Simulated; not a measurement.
# Ge2F (doublet): correlated methods under varied settings at a displaced geometry (v2)

What do other methods and options give for Ge2F (doublet) at this geometry, and how long do they take?

Method: the settings change from run to run; program: unnamed code, Gaussian basis.

22 further runs of the same task are left out: 2 for a known fault of the program, 7 that didn't finish, 13 set aside as unsound or not needed.

### 1 The system

The geometry is a PBE0/def2-TZVP stationary point (not a proven minimum) with its atoms shifted at random (size 0.100 Å). No spin-orbit coupling is included. The filled d shell of Ge may be among the frozen orbitals whatever the setting's name suggests; the logs give the count.

3 atoms, charge 0, spin multiplicity 2.

Atoms are counted from 1 here; the program's logs count them from 0.

Bond lengths: F1–Ge2 2.027 Å, F1–Ge3 1.988 Å, Ge2–Ge3 2.421 Å. Angles: Ge2–F1–Ge3 74.1°, F1–Ge2–Ge3 52.2°, F1–Ge3–Ge2 53.7°.

### 2 HF/cc-pVDZ

File in.yaml:

```yaml
crystal:
  periodic: [false, false, false]
  atoms:
    - {symbol: F, position_ang: [0.111927, -1.412113, -0.006636]}
    - {symbol: Ge, position_ang: [-0.052947, 0.200875, 1.210459]}
    - {symbol: Ge, position_ang: [0.023673, 0.168451, -1.208723]}
basis:
  gaussian: {orbitals: cc-pVDZ, point_charges: [{charge: 0.50, position_ang: [4.328, -0.424, -0.793]}]}
magnetization: {spin_polarized: false, initial_magnetization: 1}
hamiltonian: {xc: hf}
output: {orbitals: {seedname: orbitals}}
```

Run with:

```
$ dft run in.yaml --threads 1 --pin off --events-out ev --progress --plain --max-ram 2393MiB
```

The program printed:

```text
Functional definition: HF
  name "HF"
  cite "Fock, Z. Phys. 61, 126 (1930) doi:10.1007/BF01340294"
  parent pbe
  exchange = exact_x
  correlation = 0
785 factors; integrals over basis functions are off by at most 7.4e-4 eV
mean field evaluation 1: about -115649.5644 eV, gradient 2.4e1 eV
mean field evaluation 2: about -115649.6394 eV, gradient 2.4e1 eV
mean field evaluation 4: about -115650.9152 eV, gradient 1.7e0 eV
mean field evaluation 8: about -115650.9540 eV, gradient 2.4e-1 eV
mean field evaluation 16: about -115650.9558 eV, gradient 2.7e-5 eV
mean field evaluation 32: about -115648.4282 eV, gradient 2.8e0 eV
mean field evaluation 64: about -115650.8821 eV, gradient 5.9e-1 eV
mean field evaluation 96: about -115650.1260 eV, gradient 9.8e-1 eV
mean field evaluation 128: about -115650.9541 eV, gradient 2.7e-1 eV
mean field -115650.95584191 eV, -4250.0942361569 hartree, gradient 2.7e-5 eV, S^2 0.750000; 2 other end points of the search recorded, 0 dependent functions left out
reference -115650.95584191 eV, -4250.0942361569 hartree; 37, 36 occupied and 31, 32 virtual orbitals, 785 factors
Total energy: -115650.95584191 eV, -4250.0942361569 hartree
```

Run time: 3.4 s. Hardware: 1 thread of Arm Neoverse V2, shared host.

### 3 CASSCF(7,4)/cc-pVDZ

File in.yaml:

```yaml
crystal:
  periodic: [false, false, false]
  atoms:
    - {symbol: F, position_ang: [0.111927, -1.412113, -0.006636]}
    - {symbol: Ge, position_ang: [-0.052947, 0.200875, 1.210459]}
    - {symbol: Ge, position_ang: [0.023673, 0.168451, -1.208723]}
basis:
  gaussian: {orbitals: cc-pVDZ}
magnetization: {spin_polarized: false, initial_magnetization: 1}
hamiltonian: {pseudopotentials: {relativity: scalar}}
correlation: {active_space: {window: {electrons: 7, orbitals: 4}}}
accuracy: high
```

The command is unchanged.

The program printed:

```text
Functional definition: HF
  name "HF"
  cite "Fock, Z. Phys. 61, 126 (1930) doi:10.1007/BF01340294"
  parent pbe
  exchange = exact_x
  correlation = 0
1389 factors; integrals over basis functions are off by at most 4.4e-9 eV
mean field evaluation 1: about -116583.3912 eV, gradient 2.4e1 eV
mean field evaluation 2: about -116583.4178 eV, gradient 2.4e1 eV
mean field evaluation 4: about -116584.6648 eV, gradient 1.7e0 eV
mean field evaluation 8: about -116584.6983 eV, gradient 2.2e-1 eV
mean field evaluation 16: about -116584.7000 eV, gradient 1.5e-8 eV
mean field evaluation 32: about -116584.2207 eV, gradient 1.3e0 eV
mean field evaluation 64: about -116583.7120 eV, gradient 3.0e-8 eV
mean field -116584.70002731 eV, -4284.4087020556 hartree, gradient 1.4e-8 eV, S^2 0.750000; 8 other end points of the search recorded, 0 dependent functions left out
reference -116584.70002731 eV, -4284.4087020556 hartree; 37, 36 occupied and 31, 32 virtual orbitals, 1389 factors
state -116584.70002731 eV, -4284.4087020556 hartree
Total energy: -116584.70002731 eV, -4284.4087020556 hartree
Relativity: scalar
```

It took 30 s on 1 thread of Arm Neoverse V2, shared host; peak memory 0.28 GiB.

From the report: 4 determinants; active occupations 2.00, 2.00, 2.00, 1.00. With so small a space the active step adds no correlation: the energy is the mean field's.

### 4 CCSD on ROHF/cc-pVDZ

Edit in.yaml of step 3 so:

```diff
@@ -9,4 +9,3 @@
 magnetization: {spin_polarized: false, initial_magnetization: 1}
-hamiltonian: {pseudopotentials: {relativity: scalar}}
-correlation: {active_space: {window: {electrons: 7, orbitals: 4}}}
+correlation: {method: ccsd, electrons: outside_noble_gas}
 accuracy: high
```

Same command.

The program printed:

```text
Functional definition: HF
  name "HF"
  cite "Fock, Z. Phys. 61, 126 (1930) doi:10.1007/BF01340294"
  parent pbe
  exchange = exact_x
  correlation = 0
1382 factors; integrals over basis functions are off by at most 4.4e-9 eV
mean field evaluation 1: about -115649.6477 eV, gradient 2.4e1 eV
mean field evaluation 2: about -115649.6739 eV, gradient 2.4e1 eV
mean field evaluation 4: about -115650.9177 eV, gradient 1.7e0 eV
mean field evaluation 8: about -115650.9521 eV, gradient 2.3e-1 eV
mean field evaluation 16: about -115650.9538 eV, gradient 1.5e-8 eV
mean field evaluation 32: about -115649.9681 eV, gradient 6.3e-6 eV
mean field evaluation 64: about -115650.8704 eV, gradient 1.1e0 eV
mean field evaluation 96: about -115649.9681 eV, gradient 4.5e-3 eV
mean field evaluation 128: about -115647.5246 eV, gradient 2.0e0 eV
mean field evaluation 160: about -115649.9681 eV, gradient 3.0e-3 eV
mean field evaluation 192: about -115646.7890 eV, gradient 2.1e1 eV
mean field evaluation 224: about -115647.3184 eV, gradient 2.0e-3 eV
mean field evaluation 256: about -115648.5452 eV, gradient 1.7e0 eV
mean field evaluation 288: about -115647.5575 eV, gradient 5.2e-1 eV
mean field evaluation 320: about -115649.9681 eV, gradient 6.9e-8 eV
mean field -115650.95377347 eV, -4250.0941601431 hartree, gradient 1.5e-8 eV, S^2 0.750000; 10 other end points of the search recorded, 0 dependent functions left out
mean field evaluation 352: about -115651.0042 eV, gradient 1.1e-1 eV
mean field evaluation 384: about -115650.7504 eV, gradient 2.5e-3 eV
mean field evaluation 416: about -115650.8925 eV, gradient 9.6e-1 eV
determinant -115650.95377347 eV, -4250.0941601431 hartree, with singles and doubles -115660.54380779 eV, -4250.4465874038 hartree
determinant -115649.96812349 eV, -4250.0579381742 hartree, with singles and doubles -115659.94796478 eV, -4250.4246905772 hartree
determinant -115648.47516769 eV, -4250.0030730607 hartree, with singles and doubles -115658.19200335 eV, -4250.3601601849 hartree
determinant -115647.55547819 eV, -4249.9692750951 hartree, with singles and doubles -115657.28199498 eV, -4250.3267179942 hartree
29 core orbitals not correlated: weight in the atoms' cores, before any rotation towards them, 0.969 or more for the frozen orbitals, at most 0.038 for the correlated occupied ones
reference -115650.95377347 eV, -4250.0941601431 hartree; 8, 7 occupied and 31, 32 virtual orbitals, 1382 factors
second order -8.86546223 eV of doubles, -0.03266946 eV of singles
cycle   1  -9.59067478 eV  change   -6.4e-4 eV  update   2.4e-3
cycle   2  -9.59045966 eV  change    2.2e-4 eV  update   1.8e-3
cycle   3  -9.59038941 eV  change    7.0e-5 eV  update   1.1e-3
cycle   4  -9.59066334 eV  change   -2.7e-4 eV  update   3.2e-4
cycle   5  -9.59118615 eV  change   -5.2e-4 eV  update   1.5e-4
cycle   6  -9.59130868 eV  change   -1.2e-4 eV  update   7.7e-5
cycle   7  -9.59129703 eV  change    1.2e-5 eV  update   4.9e-5
cycle   8  -9.59125131 eV  change    4.6e-5 eV  update   2.2e-5
cycle   9  -9.59124164 eV  change    9.7e-6 eV  update   8.8e-6
cycle  10  -9.59125063 eV  change   -9.0e-6 eV  update   3.1e-6
cycle  11  -9.59125194 eV  change   -1.3e-6 eV  update   1.6e-6
cycle  12  -9.59125170 eV  change    2.4e-7 eV  update   6.5e-7
cycle  13  -9.59125154 eV  change    1.7e-7 eV  update   3.2e-7
cycle  14  -9.59125154 eV  change   -6.5e-9 eV  update   1.3e-7
cycle  15  -9.59125151 eV  change    3.1e-8 eV  update   7.7e-8
cycle  16  -9.59125155 eV  change   -4.3e-8 eV  update   5.4e-8
cycle  17  -9.59125157 eV  change   -1.5e-8 eV  update   3.7e-8
cycle  18  -9.59125182 eV  change   -2.5e-7 eV  update   9.6e-8
cycle  19  -9.59125185 eV  change   -3.0e-8 eV  update   3.8e-8
cycle  20  -9.59125187 eV  change   -2.3e-8 eV  update   1.6e-8
cycle  21  -9.59125188 eV  change  -2.9e-10 eV  update   7.5e-9
cycle  22  -9.59125187 eV  change    1.9e-9 eV  update   3.5e-9
cycle  23  -9.59125187 eV  change   9.6e-10 eV  update   1.9e-9
cycle  24  -9.59125187 eV  change   1.4e-10 eV  update   1.1e-9
Total energy: -115660.54502534 eV, -4250.4466321482 hartree
```

Wall time 28 s (1 thread of Arm Neoverse V2, shared host); peak memory 0.29 GiB.

From the report: correlation -9.5913 eV; T1 0.026; largest double amplitude 0.08.

### 5 MP2 on ROHF/cc-pVDZ

Edit in.yaml of step 4 so:

```diff
@@ -9,3 +9,3 @@
 magnetization: {spin_polarized: false, initial_magnetization: 1}
-correlation: {method: ccsd, electrons: outside_noble_gas}
-accuracy: high
+correlation: {method: mp2, electrons: outside_noble_gas}
+output: {forces: true}
```

The command is unchanged.

The program printed:

```text
Functional definition: HF
  name "HF"
  cite "Fock, Z. Phys. 61, 126 (1930) doi:10.1007/BF01340294"
  parent pbe
  exchange = exact_x
  correlation = 0
785 factors; integrals over basis functions are off by at most 7.5e-4 eV
mean field evaluation 1: about -115649.5884 eV, gradient 2.4e1 eV
mean field evaluation 2: about -115649.6622 eV, gradient 2.4e1 eV
mean field evaluation 4: about -115650.9135 eV, gradient 1.7e0 eV
mean field evaluation 8: about -115650.9515 eV, gradient 2.3e-1 eV
mean field evaluation 16: about -115649.8299 eV, gradient 3.9e0 eV
mean field evaluation 32: about -115649.8299 eV, gradient 3.9e0 eV
mean field evaluation 64: about -115649.9622 eV, gradient 5.1e-2 eV
mean field -115650.95319928 eV, -4250.0941390418 hartree, gradient 2.0e-6 eV, S^2 0.750000; 8 other end points of the search recorded, 0 dependent functions left out
mean field evaluation 96: about -115650.9870 eV, gradient 3.3e-1 eV
mean field evaluation 128: about -115650.7499 eV, gradient 2.9e-3 eV
mean field evaluation 160: about -115650.9647 eV, gradient 3.0e-1 eV
29 core orbitals not correlated: weight in the atoms' cores, before any rotation towards them, 0.969 or more for the frozen orbitals, at most 0.038 for the correlated occupied ones
reference -115650.95319928 eV, -4250.0941390418 hartree; 8, 7 occupied and 31, 32 virtual orbitals, 785 factors
second order -8.86544967 eV of doubles, -0.03266931 eV of singles
the calculation of the forces begins
Total energy: -115659.85131826 eV, -4250.4211388831 hartree
Atom 0 at     0.111927    -1.412113    -0.006636 Å, force     0.015073    -0.248006     0.148585 eV/Å
Atom 1 at    -0.052947     0.200875     1.210459 Å, force    -0.011274     0.030051     0.290625 eV/Å
Atom 2 at     0.023673     0.168451    -1.208723 Å, force    -0.003799     0.217955    -0.439210 eV/Å
Dipole moment:    -0.028631     0.354619     0.018769 e Å
```

It took 14 s on 1 thread of Arm Neoverse V2, shared host.

### 6 HF/STO-3G

Edit in.yaml of step 5 so:

```diff
@@ -7,5 +7,5 @@
 basis:
-  gaussian: {orbitals: cc-pVDZ}
+  gaussian: {orbitals: STO-3G}
 magnetization: {spin_polarized: false, initial_magnetization: 1}
-correlation: {method: mp2, electrons: outside_noble_gas}
-output: {forces: true}
+hamiltonian: {xc: hf}
+output: {forces: true, orbitals: {seedname: orbitals}}
```

The command is unchanged.

The program printed:

```text
Functional definition: HF
  name "HF"
  cite "Fock, Z. Phys. 61, 126 (1930) doi:10.1007/BF01340294"
  parent pbe
  exchange = exact_x
  correlation = 0
426 factors; integrals over basis functions are off by at most 2.4e-5 eV
mean field evaluation 1: about -114325.7364 eV, gradient 1.3e1 eV
mean field evaluation 2: about -114325.7952 eV, gradient 1.3e1 eV
mean field evaluation 4: about -114326.7383 eV, gradient 1.0e0 eV
mean field evaluation 8: about -114326.7519 eV, gradient 1.5e-1 eV
mean field evaluation 16: about -114326.7644 eV, gradient 5.7e-5 eV
mean field evaluation 32: about -114322.9958 eV, gradient 1.4e1 eV
mean field evaluation 64: about -114326.3058 eV, gradient 2.0e0 eV
mean field evaluation 96: about -114326.5797 eV, gradient 1.8e0 eV
mean field -114326.76435977 eV, -4201.4310967574 hartree, gradient 2.0e-5 eV, S^2 0.750000; 2 other end points of the search recorded, 0 dependent functions left out
the calculation of the forces begins
reference -114326.76435977 eV, -4201.4310967574 hartree; 37, 36 occupied and 4, 5 virtual orbitals, 426 factors
Total energy: -114326.76435977 eV, -4201.4310967574 hartree
Atom 0 at     0.111927    -1.412113    -0.006636 Å, force    -0.248511     3.321139    -0.465564 eV/Å
Atom 1 at    -0.052947     0.200875     1.210459 Å, force     0.222514    -1.395182    -3.662983 eV/Å
Atom 2 at     0.023673     0.168451    -1.208723 Å, force     0.025998    -1.925956     4.128547 eV/Å
Dipole moment:    -0.007815     0.163553    -0.167438 e Å
```

Wall time 1.1 s (1 thread of Arm Neoverse V2, shared host).

### 7 CISD/def2-SVPD

Edit in.yaml of step 6 so:

```diff
@@ -7,5 +7,4 @@
 basis:
-  gaussian: {orbitals: STO-3G}
+  gaussian: {orbitals: def2-SVPD}
 magnetization: {spin_polarized: false, initial_magnetization: 1}
-hamiltonian: {xc: hf}
-output: {forces: true, orbitals: {seedname: orbitals}}
+correlation: {active_space: {ras: {orbitals: [7, 1, 62], electrons: 15, max_holes: 2, max_particles: 2}, fixed_orbitals: true}}
```

The command is unchanged.

The program printed:

```text
Functional definition: HF
  name "HF"
  cite "Fock, Z. Phys. 61, 126 (1930) doi:10.1007/BF01340294"
  parent pbe
  exchange = exact_x
  correlation = 0
953 factors; integrals over basis functions are off by at most 3.5e-4 eV
mean field evaluation 1: about -115634.7570 eV, gradient 2.6e1 eV
mean field evaluation 2: about -115634.7989 eV, gradient 2.6e1 eV
mean field evaluation 4: about -115636.2063 eV, gradient 1.9e0 eV
mean field evaluation 8: about -115636.2431 eV, gradient 2.4e-1 eV
mean field evaluation 16: about -115635.0710 eV, gradient 4.3e0 eV
mean field evaluation 32: about -115635.0710 eV, gradient 4.3e0 eV
mean field evaluation 64: about -115635.4654 eV, gradient 1.2e0 eV
mean field -115636.24482263 eV, -4249.5536161696 hartree, gradient 1.1e-6 eV, S^2 0.750000; 8 other end points of the search recorded, 0 dependent functions left out
reference -115636.24482263 eV, -4249.5536161696 hartree; 37, 36 occupied and 62, 63 virtual orbitals, 953 factors
state -115645.13168648 eV, -4249.8802023925 hartree
Total energy: -115645.13168648 eV, -4249.8802023925 hartree
```

Run time: 45 s. Hardware: 1 thread of Arm Neoverse V2, shared host; peak memory 0.34 GiB.

From the report: 252,318 determinants.

### 8 CISD/aug-cc-pVDZ

File in.yaml:

```yaml
crystal:
  periodic: [false, false, false]
  atoms:
    - {symbol: F, position_ang: [0.111927, -1.412113, -0.006636]}
    - {symbol: Ge, position_ang: [-0.052947, 0.200875, 1.210459]}
    - {symbol: Ge, position_ang: [0.023673, 0.168451, -1.208723]}
basis:
  gaussian: {orbitals: aug-cc-pVDZ, fitting: {mean_field: def2-universal-jkfit}}
magnetization: {spin_polarized: false, initial_magnetization: 1}
correlation: {active_space: {ras: {orbitals: [7, 1, 58], electrons: 15, max_holes: 2, max_particles: 2}, fixed_orbitals: true}}
scf: {lower_state_search: off}
```

Same command.

The program printed:

```text
Functional definition: HF
  name "HF"
  cite "Fock, Z. Phys. 61, 126 (1930) doi:10.1007/BF01340294"
  parent pbe
  exchange = exact_x
  correlation = 0
these checks for a lower state are left out or cut short: stability, starts, cluster_reference, orbital_swaps, neighbouring_geometries, increment
609 factors; integrals over basis functions are off by at most 1.9e-1 eV
mean field evaluation 1: about -115649.7790 eV, gradient 2.7e1 eV
mean field evaluation 2: about -115650.4752 eV, gradient 2.2e1 eV
mean field evaluation 4: about -115651.3750 eV, gradient 6.2e-1 eV
mean field evaluation 8: about -115651.3857 eV, gradient 2.7e-6 eV
mean field -115651.38570937 eV, -4250.1100334946 hartree, gradient 2.7e-6 eV, S^2 0.750000; 0 other end points of the search recorded, 0 dependent functions left out
reference -115651.38570937 eV, -4250.1100334946 hartree; 37, 36 occupied and 58, 59 virtual orbitals, 609 factors
state -115660.46569613 eV, -4250.4437168535 hartree
Total energy: -115660.46569613 eV, -4250.4437168535 hartree
Checks for a lower state left out: stability, starts, cluster_reference, orbital_swaps, neighbouring_geometries, increment
```

It took 32 s on 1 thread of Arm Neoverse V2, shared host; peak memory 0.29 GiB.

From the report: 222,030 determinants.

(Continued in part 2 of 2.)
